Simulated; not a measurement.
# ZrGa3: guest atoms put in, part 2 of 2

Aim: for ZrGa3, test it as a host for H.

DFT PBE, scalar-relativistic, plane waves, PAW. The steps go on from the part before.

## (6) Full relaxation

File input.yaml:

```yaml
crystal:
  lattice:
    - [-1.9533257316, 2.0560339241, 4.7159503164]
    - [1.9533257316, -1.9877139309, 4.6867812114]
    - [1.9533257316, 1.9877139309, -4.6867812114]
  atoms:
    - { symbol: Zr, position: [-0.0070831611, -0.0161036554, 0.0090204943] }
    - { symbol: Ga, position: [0.559275844, 0.5344604496, 0.0248153944] }
    - { symbol: Ga, position: [0.6855337682, 0.2305818143, 0.454951954] }
    - { symbol: Ga, position: [0.2525189694, 0.7523782731, 0.5001406963] }
    - { symbol: H, position: [0.0653101351, 0.4153497852, 0.6499603499] }
basis:
  ecutwfc: 420
kpoints:
  mp_grid: { grid: [10, 10, 10] }
hamiltonian:
  xc: pbe
scf:
  occupations: { method: gaussian, width: 0.1 }
output:
  forces: true
  stress: true
  eigenvalues: true
relax:
  adjacent_minimum: "off"
  f_tol: 0.025
  max_steps: 70
  cell: { stress_tol: 0.12 }
```

Command:

```
$ dft run input.yaml --threads 2 --pin off --max-ram 5120MiB --backend cpu --events-out ev --progress --plain --runs-dir out
```

The program printed:

```text
Warning: RAYON_NUM_THREADS=2 ignored (pool sized by the plan → 2); use --threads N
Engine: dft, aarch64-unknown-linux-gnu
Pseudopotentials: kind: paw
Pseudopotential: Zr, paw, valence charge 12, recommended cutoff 420 eV (normal), Zr.paw
Pseudopotential: Ga, paw, valence charge 13, recommended cutoff 420 eV (normal), Ga.paw
Pseudopotential: H, paw, valence charge 1, recommended cutoff 420 eV (normal), H.paw
Functional definition: PBE
  parameter kappa = 0.804
  parameter beta = 0.06672455060314922
  exchange = pbe_x(kappa = kappa, mu = beta*pi^2/3)
  correlation = pbe_c(beta = beta)
Crystal: 5 atoms, lattice volume = 74.266 Å³
Basis set: ecut = 420 eV, 1447 PW (Γ), exchange–correlation on 80×80×80 points (8 copies of the dense FFT grid, shifted against one another)
Bands: 32, of which v1, the nominal top of the filled ones, is band 26 counted from 1 (25 counted from 0)
Symmetry: 2 space group operations
Space group: Cm (ITA 8), of the structure as read, at distance tolerance 4.2e-5 Å
k-points: 282 of 1000 (time reversal used)
Non-local potential: Zr, projectors of the file, l = 0: 3, l = 1: 2, l = 2: 2, l = 3: 2
Non-local potential: Ga, projectors of the file, l = 0: 2, l = 1: 2, l = 2: 3, l = 3: 1
Non-local potential: H, projectors of the file, l = 0: 2, l = 1: 1
PAW form: soft (Blöchl's): semilocal exchange-correlation on the pseudo side does not see the compensation charge
PAW one-centre angular grid: Zr, 590 points (default); XC on 64 Gauss nodes
PAW one-centre angular grid: Ga, 590 points (default); XC on 64 Gauss nodes
PAW one-centre angular grid: H, 110 points (default); XC on 64 Gauss nodes
Initial density: superposition of atomic densities (neutral atoms: chi_scale 0, normalization atom), corrected by the library's trained network
Initial wavefunctions: pseudopotential atomic-orbital guess
Functional: x = pbe(κ = 0.804, μ = 0.2195149727645171), c = pbe(β = 0.06672455060314922)
SCF iter   1: F=—  HF=-15549.981995 eV  |F-HF|=—  |Δ(HF+E_count)|=         —  Δρ=3.62e-3  dr2=1.57e-2  ethr=1.77e-3  ⟨swp⟩=5.6  Hψ=39668  notcnv=0
preconditioner: auto → Kerker (q_TF=auto, 2.571 Å⁻¹)  [metal: Δε(μ)=0.012 eV  Ē_g=15.949 eV  σ=0.100 eV  W_gap=0.07  n_scr=22 (ndim 8)  ℏωp=30.5 eV  f_vac=0.000  D(μ)=1.50/eV (n_scr^D=10)]
SCF iter   2: F=—  HF=-15549.979850 eV  |F-HF|=—  |Δ(HF+E_count)|=   2.15e-3  Δρ=1.88e-3  dr2=3.36e-3  ethr=3.03e-5  ⟨swp⟩=1.0  Hψ=11283  notcnv=0
SCF iter   3: F=—  HF=-15549.979538 eV  |F-HF|=—  |Δ(HF+E_count)|=   3.11e-4  Δρ=6.47e-4  dr2=4.05e-4  ethr=6.45e-6  ⟨swp⟩=3.0  Hψ=15978  notcnv=0
SCF iter   4: F=—  HF=-15549.979452 eV  |F-HF|=—  |Δ(HF+E_count)|=   8.58e-5  Δρ=2.99e-4  dr2=8.48e-5  ethr=7.79e-7  ⟨swp⟩=2.0  Hψ=14894  notcnv=0
SCF iter   5: F=—  HF=-15549.979417 eV  |F-HF|=—  |Δ(HF+E_count)|=   3.55e-5  Δρ=8.23e-5  dr2=3.94e-6  ethr=1.63e-7  ⟨swp⟩=2.0  Hψ=14900  notcnv=0
SCF iter   6: F=—  HF=-15549.979418 eV  |F-HF|=—  |Δ(HF+E_count)|=   8.91e-7  Δρ=1.42e-5  dr2=1.55e-7  ethr=7.57e-9  ⟨swp⟩=2.0  Hψ=11268  notcnv=0
SCF iter   7: F=-15549.979418 eV  HF=-15549.979418 eV  |F-HF|=6.51e-8  |Δ(HF+E_count)|=   2.12e-8  Δρ=6.57e-6  dr2=2.78e-8  ethr=1.92e-10  ⟨swp⟩=7.5  Hψ=36350  notcnv=0
SCF 1 converged in 7 iterations: F = -15549.979418 eV  dr2 = 2.78e-8
relax step   1: F+E_penalty+E_count = -15549.97941774 eV  Δ(F+E_penalty+E_count) = +0.000e0 eV  max|allowed force component| = 3.482e-2 eV/Å  Δτ_max = 0.0000 Å  P = -0.072 GPa  Ω = 74.266 Å³  (7 SCF iters, dr2 threshold 1.00e-7 eV, accepted)
Crystal: 5 atoms, lattice volume = 74.228 Å³
Basis set: ecut = 420 eV, 1443 PW (Γ), exchange–correlation on 80×80×80 points (8 copies of the dense FFT grid, shifted against one another)
Initial density: handed on by an earlier stage of this run
Initial wavefunctions: those handed on with the density
iter 1 solved again at ethr=2.29e-6 eV; its pass at ethr=3.10e-3 eV (dr2=1.19e-3 eV) is discarded
SCF iter   1: F=—  HF=-15549.980448 eV  |F-HF|=—  |Δ(HF+E_count)|=         —  Δρ=1.02e-3  dr2=1.25e-3  ethr=2.29e-6  ⟨swp⟩=2.0  Hψ=42189  notcnv=0
preconditioner: auto → Kerker (q_TF=auto, 2.571 Å⁻¹)  [metal: Δε(μ)=0.009 eV  Ē_g=15.986 eV  σ=0.100 eV  W_gap=0.05  n_scr=22 (ndim 8)  ℏωp=30.5 eV  f_vac=0.000  D(μ)=1.54/eV (n_scr^D=10)]
SCF iter   2: F=—  HF=-15549.980241 eV  |F-HF|=—  |Δ(HF+E_count)|=   2.06e-4  Δρ=6.09e-4  dr2=5.31e-4  ethr=2.29e-6  ⟨swp⟩=1.0  Hψ=9026  notcnv=0
SCF iter   3: F=—  HF=-15549.980082 eV  |F-HF|=—  |Δ(HF+E_count)|=   1.59e-4  Δρ=1.17e-4  dr2=1.24e-5  ethr=1.02e-6  ⟨swp⟩=2.0  Hψ=10763  notcnv=0
SCF iter   4: F=—  HF=-15549.980080 eV  |F-HF|=—  |Δ(HF+E_count)|=   2.86e-6  Δρ=7.35e-5  dr2=3.31e-6  ethr=2.38e-8  ⟨swp⟩=2.0  Hψ=15232  notcnv=0
SCF iter   5: F=-15549.980077 eV  HF=-15549.980077 eV  |F-HF|=9.26e-9  |Δ(HF+E_count)|=   2.52e-6  Δρ=2.09e-5  dr2=2.42e-7  ethr=6.54e-10  ⟨swp⟩=3.0  Hψ=39775  notcnv=0
SCF 2 converged in 5 iterations: F = -15549.980077 eV  dr2 = 2.42e-7
relax step   2: F+E_penalty+E_count = -15549.98007700 eV  Δ(F+E_penalty+E_count) = -6.593e-4 eV  max|allowed force component| = 3.296e-2 eV/Å  Δτ_max = 0.0130 Å  P = +0.035 GPa  Ω = 74.228 Å³  energy of the carried Pulay correction = +1.751e-5 eV  (5 SCF iters, dr2 threshold 3.40e-7 eV, accepted)
Crystal: 5 atoms, lattice volume = 74.247 Å³
iter 1 solved again at ethr=2.42e-7 eV; its pass at ethr=3.10e-3 eV (dr2=1.26e-4 eV) is discarded
SCF iter   1: F=—  HF=-15549.980396 eV  |F-HF|=—  |Δ(HF+E_count)|=         —  Δρ=3.36e-4  dr2=1.30e-4  ethr=2.42e-7  ⟨swp⟩=2.0  Hψ=41100  notcnv=0
preconditioner: auto → Kerker (q_TF=auto, 2.571 Å⁻¹)  [metal: Δε(μ)=0.002 eV  Ē_g=15.986 eV  σ=0.100 eV  W_gap=0.01  n_scr=22 (ndim 8)  ℏωp=30.5 eV  f_vac=0.000  D(μ)=1.54/eV (n_scr^D=10)]
SCF iter   2: F=—  HF=-15549.980376 eV  |F-HF|=—  |Δ(HF+E_count)|=   2.00e-5  Δρ=1.98e-4  dr2=5.28e-5  ethr=2.42e-7  ⟨swp⟩=1.0  Hψ=9036  notcnv=0
SCF iter   3: F=—  HF=-15549.980360 eV  |F-HF|=—  |Δ(HF+E_count)|=   1.61e-5  Δρ=4.22e-5  dr2=1.69e-6  ethr=1.02e-7  ⟨swp⟩=2.0  Hψ=10806  notcnv=0
SCF iter   4: F=—  HF=-15549.980360 eV  |F-HF|=—  |Δ(HF+E_count)|=   6.08e-7  Δρ=2.31e-5  dr2=3.64e-7  ethr=3.26e-9  ⟨swp⟩=2.0  Hψ=15232  notcnv=0
SCF iter   5: F=-15549.980360 eV  HF=-15549.980360 eV  |F-HF|=3.78e-9  |Δ(HF+E_count)|=   1.86e-7  Δρ=7.63e-6  dr2=2.98e-8  ethr=1.59e-10  ⟨swp⟩=4.3  Hψ=31813  notcnv=0
SCF 3 converged in 5 iterations: F = -15549.980360 eV  dr2 = 2.98e-8
relax step   3: F+E_penalty+E_count = -15549.98035950 eV  Δ(F+E_penalty+E_count) = -2.825e-4 eV  max|allowed force component| = 1.391e-2 eV/Å  Δτ_max = 0.0034 Å  P = -0.010 GPa  Ω = 74.247 Å³  energy of the carried Pulay correction = +8.724e-6 eV  (5 SCF iters, dr2 threshold 8.25e-8 eV, accepted)
Initial wavefunctions: pseudopotential atomic-orbital guess (no wavefunctions were taken with the density)
iter 1 solved again at ethr=2.87e-9 eV; its pass at ethr=3.10e-3 eV (dr2=1.49e-6 eV) is discarded
SCF iter   1: F=—  HF=-15549.980292 eV  |F-HF|=—  |Δ(HF+E_count)|=         —  Δρ=1.64e-4  dr2=4.42e-7  ethr=2.87e-9  ⟨swp⟩=3.3  Hψ=64474  notcnv=0
preconditioner: auto → Kerker (q_TF=auto, 2.571 Å⁻¹)  [metal: Δε(μ)=0.002 eV  Ē_g=15.985 eV  σ=0.100 eV  W_gap=0.01  n_scr=22 (ndim 8)  ℏωp=30.5 eV  f_vac=0.000  D(μ)=1.53/eV (n_scr^D=10)]
SCF iter   2: F=—  HF=-15549.980350 eV  |F-HF|=—  |Δ(HF+E_count)|=   5.85e-5  Δρ=8.33e-5  dr2=1.19e-7  ethr=8.50e-10  ⟨swp⟩=1.0  Hψ=9024  notcnv=0
SCF iter   3: F=—  HF=-15549.980371 eV  |F-HF|=—  |Δ(HF+E_count)|=   2.02e-5  Δρ=1.96e-6  dr2=2.67e-9  ethr=2.29e-10  ⟨swp⟩=1.0  Hψ=9024  notcnv=0
SCF iter   4: F=—  HF=-15549.980371 eV  |F-HF|=—  |Δ(HF+E_count)|=   2.83e-9  Δρ=1.14e-6  dr2=1.02e-9  ethr=1.00e-12  ⟨swp⟩=5.3  Hψ=37070  notcnv=0
SCF iter   5: F=-15549.980371 eV  HF=-15549.980371 eV  |F-HF|=1.82e-11  |Δ(HF+E_count)|=   1.27e-9  Δρ=1.65e-7  dr2=3.97e-11  ethr=1.00e-12  ⟨swp⟩=3.0  Hψ=32723  notcnv=0
SCF 4 converged in 5 iterations: F = -15549.980371 eV  dr2 = 3.97e-11
relax step   4: F+E_penalty+E_count = -15549.98037065 eV  Δ(F+E_penalty+E_count) = -1.114e-5 eV  max|allowed force component| = 1.389e-2 eV/Å  Δτ_max = 0.0000 Å  P = -0.010 GPa  Ω = 74.247 Å³  stress off target by 6.09e-2 GPa  SCF on the basis re-selected at this cell (its energy is not comparable with the rows above)  (5 SCF iters)
basis re-selected at this cell: Δ(F+E_penalty+E_count) = -1.114e-5 eV, ΔP = +0.000 GPa vs the last step (what re-selecting the basis moved, of the pressure what is left beyond the Pulay correction that the steps carried, after the strain that the cell walked since its last selection, with what the two solves' SCF thresholds leave and, on support functions, any second-order correction that the steps lacked; it is no measure of the basis error at this ecutwfc). This SCF's stress stands 6.09e-2 GPa from its target on what of the cell is left free (relax.cell.stress_tol is 1.20e-1 GPa) and its largest allowed force component is 1.39e-2 eV/Å (relax.f_tol is 2.50e-2 eV/Å): within both
SCF converged after 5 iterations
Free energy (F): -15549.980371 eV
Harris-Foulkes:  -15549.980371 eV  (|F-HF|=1.82e-11)
Internal energy: -15549.972704 eV  (E = F + TS)
E sigma→0 (E₀):  -15549.976537 eV
Entropy (-TS):   -0.007667 eV (-1.533 meV/atom)
Fermi energy:    12.606468 eV
--- Per-component energies (eV) ---
  E_band       = -128.273296
  E_kinetic    = 695.366302
  E_local      = -5861.294948  (includes V_loc(G=0)·N_el)
  E_nonlocal   = 1350.980280
  E_hartree    = 2686.183117
  E_xc         = -380.412294
  E_vxc        = -379.825311  (∫ρ·V_xc dr)
  E_paw        = -8915.894690  (= ΣΔE_a)
  E_vpaw       = -1305.864454  (= ΣTr[D̂ρ^β])
  E_aug_tail   = -0.001401  (compensation charges beyond the density's cutoff)
  E_ewald      = -5124.899071
  E_smearing   = -0.007667  (= −TS)
  E_closure    = 0.000000  (closes the sum)
  Σ components = -15549.980371   (vs F -15549.980371, Δ=0.00e0)
--- Forces (eV/Å), atoms counted from 1 ---
  atom   1  Zr     0.00000000     0.00286776    -0.00588310
  atom   2  Ga     0.00000000     0.00475650     0.00531095
  atom   3  Ga     0.00000000    -0.01389081     0.00194217
  atom   4  Ga     0.00000000     0.00543702     0.00447441
  atom   5  H      0.00000000     0.00082919    -0.00584145
  max |Σ_I F_I| component: 2.97e-6 eV/Å
--- Stress (GPa, compression-positive) ---
        0.019294       0.000000       0.000000
        0.000000       0.005937      -0.017414
        0.000000      -0.017414      -0.056353
  P = ⅓ Tr σ = -0.0104 GPa (-0.104 kbar)
--- Band table (eV; the first three rows and the last of 282) ---
  k-point 0: bands = ["-36.7035", "-14.8210", "-14.7629", "-14.7376", "-2.8551", "-2.8299", "-2.8264", "-2.7661", "-2.7260", "-2.6902", "-2.6302", "-2.6219", "-2.5910", "-2.5213", "-2.3818", "-2.3781", "-2.3671", "-2.3607", "-2.2570", "1.0694", "6.3827", "7.8853", "9.8180", "10.3156", "10.7412", "11.2519", "13.0124", "13.6113", "14.3921", "15.5081", "15.9200", "16.3657"]
  k-point 1: bands = ["-36.7028", "-14.8330", "-14.7684", "-14.7362", "-2.8430", "-2.8258", "-2.8116", "-2.7612", "-2.7222", "-2.6836", "-2.6300", "-2.6150", "-2.5907", "-2.5251", "-2.3895", "-2.3808", "-2.3695", "-2.3665", "-2.2782", "1.2751", "6.4577", "7.8572", "9.1120", "9.7987", "10.6159", "11.9054", "12.7977", "13.9529", "14.6671", "15.0251", "15.8249", "16.4410"]
  k-point 2: bands = ["-36.7009", "-14.8630", "-14.7821", "-14.7322", "-2.8242", "-2.8129", "-2.7735", "-2.7499", "-2.7164", "-2.6718", "-2.6216", "-2.6052", "-2.5911", "-2.5393", "-2.4019", "-2.3916", "-2.3801", "-2.3755", "-2.3189", "1.8745", "6.5305", "7.7791", "8.0551", "9.4309", "10.3419", "10.9259", "14.2431", "14.5324", "14.7103", "15.0809", "15.2866", "16.4613"]
  k-point 281: bands = ["-36.7034", "-14.8211", "-14.7632", "-14.7455", "-2.8733", "-2.8499", "-2.8337", "-2.8056", "-2.7663", "-2.6633", "-2.6399", "-2.6174", "-2.5591", "-2.4832", "-2.3826", "-2.3665", "-2.3617", "-2.3511", "-2.2568", "2.6061", "3.0151", "8.1620", "10.4039", "11.2553", "11.5883", "12.8708", "13.1593", "13.6767", "14.1114", "15.0197", "15.5537", "16.2481"]
--- Relaxed structure (3 steps of the walk, 3 accepted, 1 SCFs on fresh bases) ---
  F+E_penalty+E_count = -15549.98037065 eV   max|allowed force component| = 1.389e-2 eV/Å   (the final SCF, on the basis selected at the relaxed cell)
  cell:  # Å, volume = 74.2471 Å³
    - [-1.9475159792866061, 2.057717163283372, 4.726581981727279]
    - [1.9475159792866061, -1.9881685197600956, 4.696835842654477]
    - [1.9475159792866061, 1.9881685197600956, -4.696835842654477]
  atoms:
    - { symbol: Zr, position: [-0.006372143384592296, -0.016909454145977797, 0.010537310761385605] }
    - { symbol: Ga, position: [0.5609532683578493, 0.5353594924642043, 0.02559377589364501] }
    - { symbol: Ga, position: [0.684625271426601, 0.231476986418986, 0.45314828500761484] }
    - { symbol: Ga, position: [0.25020942709788185, 0.7515030042019014, 0.4987064228959802] }
    - { symbol: H, position: [0.06613973210225998, 0.4152366378108858, 0.6509030942913742] }
```

Wall time 2.1 min (2 threads of Arm Neoverse V2, shared host); peak memory 0.8 GiB.

The steps of the relaxation:

```tsv
step	energy from step 1 (eV/cell)	largest force component (eV/Å)	pressure (GPa)	volume (Å³)
1	0.0000	0.0348	-0.07	74.27
2	-0.0007	0.0330	0.03	74.23
3	-0.0009	0.0139	-0.01	74.25
4	-0.0010	0.0139	-0.01	74.25
```

Step 1 is the start. Step 4 repeats the geometry before on a plane-wave basis chosen anew for that cell, so the energy can jump there without any move; the table keeps such jumps.

| input's cell | before | after | change |
| --- | --- | --- | --- |
| a (Å) | 5.503 | 5.511 | +0.1 % |
| b (Å) | 5.453 | 5.459 | +0.1 % |
| c (Å) | 5.453 | 5.459 | +0.1 % |
| α (°) | 138.02 | 138.20 | +0.18° |
| β (°) | 136.68 | 136.72 | +0.04° |
| γ (°) | 61.75 | 61.59 | -0.17° |
| volume (Å³/atom) | 14.85 | 14.85 | -0.0 % |

The atom that moved most is Ga3, by 0.01 Å, apart from the change of the cell.

## (7) The cases side by side

Reference energies from separate runs at this level: half an H2 molecule -15.872 eV an atom. All energies are at zero smearing, without zero-point or thermal terms. Rows of cases run before this session are included.

```tsv
case	formula	energy (eV/cell)	energy per guest taken up (eV)	ΔV (%)	Δ of the computed cell's vectors (%)	space group	gap (eV)
2 H put on empty site 1 in one host cell	ZrGa3H2	-15564.9835	0.79	+11.5	-0.9 -0.9 -0.9	I4/mmm	0
1 H put on empty site 1 in one host cell	ZrGa3H	-15550.0550	0.64	+5.6	-0.5 -0.5 -0.5	I4mm	0
1 H put on empty site 2 in one host cell	ZrGa3H	-15549.9283	0.76	+6.5	+1.7 +1.7 +1.2	Cm	0
1 H put on empty site 3 in one host cell	ZrGa3H	-15549.9765	0.71	+5.4	+2.8 +1.9 +1.9	Cm	0
```

Surroundings of the first guest after relaxing: case 1, 5 host atoms (GaZr) from 2.00 Å; case 2, 5 host atoms (GaZr) from 1.96 Å; case 3, 3 host atoms (GaZr) from 1.86 Å; case 4, 4 host atoms (GaZr) from 1.91 Å.

## (8) Results

What follows sums up all 2 parts.

```
                                quantity                              value
2 H put on empty site 1 in one host cell  0.79 eV, volume +11.5 %, gap 0 eV
1 H put on empty site 1 in one host cell   0.64 eV, volume +5.6 %, gap 0 eV
1 H put on empty site 2 in one host cell   0.76 eV, volume +6.5 %, gap 0 eV
1 H put on empty site 3 in one host cell   0.71 eV, volume +5.4 %, gap 0 eV
```

What this shows: Uptake of H from half an H2 molecule is unfavourable in every case, by 0.64 eV at least, with the volume changing by +5.6 %. Zero-point motion, left out here, shifts hydrogen's energies by up to about a tenth of an eV and can change the order of sites.
